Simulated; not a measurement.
# GeO2 (singlet): one geometry, many settings, part 2 of 2

Gaussian basis; the settings change from run to run.

### Step 6. CCSD(T) on RHF/cc-pVDZ

Contents of in.yaml:

```yaml
crystal:
  periodic: [false, false, false]
  atoms:
    - {symbol: O, position_ang: [0.000000, -0.757817, 1.351907]}
    - {symbol: Ge, position_ang: [0.000000, 0.333827, 0.000000]}
    - {symbol: O, position_ang: [0.000000, -0.757817, -1.351907]}
basis:
  gaussian: {orbitals: cc-pVDZ}
magnetization: {spin_polarized: false}
correlation: {method: ccsd_t, electrons: outside_noble_gas}
accuracy: high
output: {forces: true}
```

Run with:

```console
> dft run in.yaml --threads 1 --pin off --events-out ev --progress --plain --max-ram 2393MiB
```

Output, cut to the lines that bear on the results:

```text
Functional definition: HF
  name "HF"
  cite "Fock, Z. Phys. 61, 126 (1930) doi:10.1007/BF01340294"
  parent pbe
[...]
1090 factors; integrals over basis functions are off by at most 4.4e-9 eV
[...]
mean field -60541.78587464 eV, -2224.8695941966 hartree, gradient 2.7e-8 eV, S^2 0.000000; 9 other end points of the search recorded, 0 dependent functions left out; unrestricted orbitals would lower it
[...]
determinant -60541.78587464 eV, -2224.8695941966 hartree, with singles and doubles -60555.44297082 eV, -2225.3714832241 hartree
determinant -60539.85628042 eV, -2224.7986829169 hartree, with singles and doubles -60554.02517852 eV, -2225.3193803183 hartree
determinant -60539.24632386 eV, -2224.7762674270 hartree, with singles and doubles -60553.24513039 eV, -2225.2907140782 hartree
unrestricted determinant -60545.35830749 eV, -2225.0008786824 hartree, S^2 1.0292
16 core orbitals not correlated: weight in the atoms' cores, before any rotation towards them, 0.993 or more for the frozen orbitals, at most 0.006 for the correlated occupied ones
reference -60541.78587464 eV, -2224.8695941966 hartree; 8, 8 occupied and 31, 31 virtual orbitals, 1090 factors
second order -13.78820669 eV of doubles, -0.00000000 eV of singles
cycle   1  -13.66139513 eV  change   -4.3e-3 eV  update   8.4e-3
[...]
cycle  27  -13.67230022 eV  change  -2.4e-10 eV  update   1.2e-9
perturbative correction -0.90875221 eV, -0.0333960278 hartree
[...]
Total energy: -60556.36692707 eV, -2225.4054379902 hartree
Atom 0 at     0.000000    -0.757817     1.351907 Å, force     0.000000     1.207788     1.173986 eV/Å
Atom 1 at     0.000000     0.333827     0.000000 Å, force    -0.000000    -2.415575     0.000000 eV/Å
Atom 2 at     0.000000    -0.757817    -1.351907 Å, force    -0.000000     1.207788    -1.173986 eV/Å
Dipole moment:     0.000000     0.598563    -0.000000 e Å
```

Run time: 22 s. Hardware: 1 thread of Arm Neoverse V1, shared host.

From the report: correlation -14.5811 eV; T1 0.050; largest double amplitude 0.25.

### Step 7. CCSDT(Q) on RHF/STO-3G

in.yaml, as its differences from that of step 6:

```diff
@@ -7,6 +7,5 @@
 basis:
-  gaussian: {orbitals: cc-pVDZ}
+  gaussian: {orbitals: STO-3G}
 magnetization: {spin_polarized: false}
-correlation: {method: ccsd_t, electrons: outside_noble_gas}
-accuracy: high
-output: {forces: true}
+correlation: {method: ccsdt_q, electrons: outside_noble_gas}
+scf: {omitted_lower_state_checks: [cluster_reference]}
```

Launched as before.

Output, cut to the lines that bear on the results:

```text
Functional definition: HF
  name "HF"
  cite "Fock, Z. Phys. 61, 126 (1930) doi:10.1007/BF01340294"
  parent pbe
[...]
408 factors; integrals over basis functions are off by at most 4.7e-8 eV
[...]
mean field -59844.22235364 eV, -2199.2346076253 hartree, gradient 1.8e-6 eV, S^2 0.000000; 6 other end points of the search recorded, 0 dependent functions left out; unrestricted orbitals would lower it
16 core orbitals not correlated, not the lowest: weight in the atoms' cores, before any rotation towards them, 0.957 or more for the frozen orbitals, at most 0.018 for the correlated occupied ones
reference -59844.22235364 eV, -2199.2346076253 hartree; 8, 8 occupied and 4, 4 virtual orbitals, 408 factors
second order -5.83995366 eV of doubles, -0.00000000 eV of singles
cycle   1  -5.15050265 eV  change   -3.5e-1 eV  update   2.1e-1
[...]
cycle  38  -7.35305482 eV  change    7.6e-7 eV  update   1.8e-7
perturbative correction -0.20686892 eV, -0.0076022927 hartree
WARN: the results are in doubt because among natural orbitals full CI differs from the method by +0.125 eV
Total energy: -59851.78227738 eV, -2199.5124296986 hartree
In doubt: among natural orbitals full CI differs from the method by +0.125 eV
Checks for a lower state left out: cluster_reference
```

Run time: 1.4 s. Hardware: 1 thread of Arm Neoverse V1, shared host.

From the report: correlation -7.5599 eV; T1 0.081; largest double amplitude 0.56. The program marks this result as in doubt; its last lines say why.

### Step 8. BCCD(T)/6-31G*

Contents of in.yaml:

```yaml
crystal:
  periodic: [false, false, false]
  atoms:
    - {symbol: O, position_ang: [0.000000, -0.757817, 1.351907]}
    - {symbol: Ge, position_ang: [0.000000, 0.333827, 0.000000]}
    - {symbol: O, position_ang: [0.000000, -0.757817, -1.351907]}
basis:
  gaussian: {orbitals: "6-31G*", point_charges: [{charge: 1.00, position_ang: [4.428, -0.631, -0.551]}]}
magnetization: {spin_polarized: false}
hamiltonian: {xc: {name: PBE0}}
correlation: {method: bccd_t, electrons: outside_noble_gas}
scf: {lower_state_search: off}
```

The command is unchanged.

Output, cut to the lines that bear on the results:

```text
Functional definition: PBE0
  name "PBE0"
  cite "Adamo & Barone, J. Chem. Phys. 110, 6158 (1999) doi:10.1063/1.478522"
  cite "Perdew, Burke & Ernzerhof, Phys. Rev. Lett. 77, 3865 (1996) doi:10.1103/PhysRevLett.77.3865"
  parent pbe
[...]
560 factors; integrals over basis functions are off by at most 6.2e-4 eV
[...]
mean field -60588.90159326 eV, -2226.6010649197 hartree, gradient 7.7e-6 eV, S^2 0.000000; 0 other end points of the search recorded, 0 dependent functions left out
16 core orbitals not correlated: weight in the atoms' cores, before any rotation towards them, 0.992 or more for the frozen orbitals, at most 0.007 for the correlated occupied ones
reference -60533.59743950 eV, -2224.5686747556 hartree; 8, 8 occupied and 41, 41 virtual orbitals, 560 factors
second order -15.71234709 eV of doubles, -0.55861311 eV of singles
cycle   1  -12.61429373 eV  change     2.7e0 eV  update   2.6e-1
[...]
cycle  21  -14.08811268 eV  change   -1.0e-5 eV  update   1.2e-5
perturbative correction -1.09891852 eV, -0.0403845107 hartree
WARN: these amplitudes may be one of several solutions (largest doubles amplitude 0.22, level shift 1.55 eV)
Total energy: -60548.78447070 eV, -2225.1267878579 hartree
Checks for a lower state left out: stability, starts, cluster_reference, orbital_swaps, neighbouring_geometries, increment
```

It took 2.7 s on 1 thread of Arm Neoverse V1, shared host.

From the report: correlation -15.1870 eV; largest double amplitude 0.22. The report flags that the cluster equations may have other roots.

### Step 9. CISD/cc-pVDZ

Contents of in.yaml:

```yaml
crystal:
  periodic: [false, false, false]
  atoms:
    - {symbol: O, position_ang: [0.000000, -0.757817, 1.351907]}
    - {symbol: Ge, position_ang: [0.000000, 0.333827, 0.000000]}
    - {symbol: O, position_ang: [0.000000, -0.757817, -1.351907]}
basis:
  gaussian: {orbitals: cc-pVDZ}
correlation: {active_space: {ras: {orbitals: [13, 0, 31], electrons: 26, max_holes: 2, max_particles: 2}, fixed_orbitals: true}}
scf: {lower_state_search: full}
```

Launched as before.

Output:

```text
Functional definition: HF
  name "HF"
  cite "Fock, Z. Phys. 61, 126 (1930) doi:10.1007/BF01340294"
  parent pbe
  exchange = exact_x
  correlation = 0
587 factors; integrals over basis functions are off by at most 3.4e-4 eV
mean field evaluation 1: about -60532.2803 eV, gradient 5.8e1 eV
mean field evaluation 2: about -60532.3603 eV, gradient 5.9e1 eV
mean field evaluation 4: about -60541.5044 eV, gradient 5.1e0 eV
mean field evaluation 8: about -60541.7591 eV, gradient 1.1e0 eV
mean field evaluation 16: about -60541.7854 eV, gradient 4.5e-5 eV
mean field evaluation 32: about -60539.2807 eV, gradient 1.4e0 eV
mean field evaluation 64: about -60539.8824 eV, gradient 1.6e1 eV
mean field evaluation 96: about -60541.7565 eV, gradient 6.9e-1 eV
mean field -60541.78539544 eV, -2224.8695765862 hartree, gradient 1.7e-6 eV, S^2 0.000000; 8 other end points of the search recorded, 0 dependent functions left out
reference -60541.78539544 eV, -2224.8695765862 hartree; 24, 24 occupied and 31, 31 virtual orbitals, 587 factors
state -60553.96794058 eV, -2225.3172768627 hartree
Total energy: -60553.96794058 eV, -2225.3172768627 hartree
```

It took 11 s on 1 thread of Arm Neoverse V1, shared host.

From the report: 59,922 determinants.

### Step 10. CCSD on UHF/cc-pVDZ

Contents of in.yaml:

```yaml
crystal:
  periodic: [false, false, false]
  atoms:
    - {symbol: O, position_ang: [0.000000, -0.757817, 1.351907]}
    - {symbol: Ge, position_ang: [0.000000, 0.333827, 0.000000]}
    - {symbol: O, position_ang: [0.000000, -0.757817, -1.351907]}
basis:
  gaussian: {orbitals: cc-pVDZ}
magnetization: {spin_polarized: true, initial_magnetization: 0}
correlation: {method: ccsd, electrons: outside_noble_gas}
```

Launched as before.

Output, cut to the lines that bear on the results:

```text
Functional definition: HF
  name "HF"
  cite "Fock, Z. Phys. 61, 126 (1930) doi:10.1007/BF01340294"
  parent pbe
[...]
587 factors; integrals over basis functions are off by at most 3.4e-4 eV
[...]
mean field -60545.35785847 eV, -2225.0008621812 hartree, gradient 2.9e-6 eV, S^2 1.029192; 28 other end points of the search recorded, 0 dependent functions left out
determinant -60545.35785847 eV, -2225.0008621812 hartree, with singles and doubles -60556.02299053 eV, -2225.3927985552 hartree
determinant -60544.82143667 eV, -2224.9811490435 hartree, with singles and doubles -60555.29166934 eV, -2225.3659229972 hartree
determinant -60544.19547546 eV, -2224.9581453934 hartree, with singles and doubles -60554.45167565 eV, -2225.3350537986 hartree
determinant -60544.07641170 eV, -2224.9537698811 hartree, with singles and doubles -60555.32629181 eV, -2225.3671953495 hartree
[...]
determinant -60541.78539544 eV, -2224.8695765862 hartree, with singles and doubles -60555.44467220 eV, -2225.3715457488 hartree
determinant -60541.56433042 eV, -2224.8614525969 hartree, with singles and doubles -60554.11688470 eV, -2225.3227504580 hartree
determinant -60545.35785847 eV, -2225.0008621812 hartree, with singles and doubles -60556.10996770 eV, -2225.3959949075 hartree
determinant -60542.99918406 eV, -2224.9141824954 hartree, with singles and doubles -60555.52072210 eV, -2225.3743405309 hartree
16 core orbitals not correlated: weight in the atoms' cores, before any rotation towards them, 0.985 or more for the frozen orbitals, at most 0.012 for the correlated occupied ones
reference -60545.35785847 eV, -2225.0008621812 hartree; 8, 8 occupied and 31, 31 virtual orbitals, 587 factors
second order -9.63569945 eV of doubles, -0.00000000 eV of singles
cycle   1  -10.75210790 eV  change    1.3e-6 eV  update   4.1e-6
Total energy: -60556.10996637 eV, -2225.3959948584 hartree
```

Wall time 28 s (1 thread of Arm Neoverse V1, shared host).

From the report: ⟨S²⟩ of the determinant 1.029 (pure singlet: 0.00); correlation -10.7521 eV; T1 0.073; largest double amplitude 0.06. The determinant is far from a pure spin state, so its energy mixes those of several spin states (harmless only where they are near-degenerate, as at dissociation).

### Step 11. All runs side by side

 † marks a result that the program doubts.

| level | correlated | functions | energy (eV) | time |
| --- | --- | --- | --- | --- |
| CCSD(T) on RHF/cc-pVDZ | outside noble gas | 55 | -60556.3669 | 16 s |
| CCSDT on UHF/STO-3G † | outside noble gas | 28 | -59851.7342 | 5.5 s |
| BCCD/cc-pVDZ (on B3LYP orbitals) † | outside noble gas | 55 | -60555.0800 | 7 s |
| BCCD(T) on RHF/cc-pVDZ | valence | 55 | -60556.8647 | 20 s |
| CCSD(T) on RHF/cc-pVDZ | outside noble gas | 55 | -60556.3669 | 22 s |
| CCSDT(Q) on RHF/STO-3G † | outside noble gas | 28 | -59851.7823 | 1.4 s |
| BCCD(T)/6-31G* (beside a point charge, on PBE0 orbitals) † | outside noble gas | 65 | -60548.7845 | 2.7 s |
| CISD/cc-pVDZ | valence | 55 | -60553.9679 | 11 s |
| CCSD on UHF/cc-pVDZ | outside noble gas | 55 | -60556.1100 | 28 s |

### Step 12. Outcome

This closing draws on all 2 parts.

| quantity | value |
| --- | --- |
| runs | 9 |
| quickest | CCSDT(Q) on RHF/STO-3G †, 1.4 s |
| slowest | CCSD on UHF/cc-pVDZ, 28 s |

Total energies in different bases, with other cores or another treatment of relativity can't be set against each other. CCSD on UHF/cc-pVDZ took 20 times as long as CCSDT(Q) on RHF/STO-3G †; the jobs differ in more than the method.
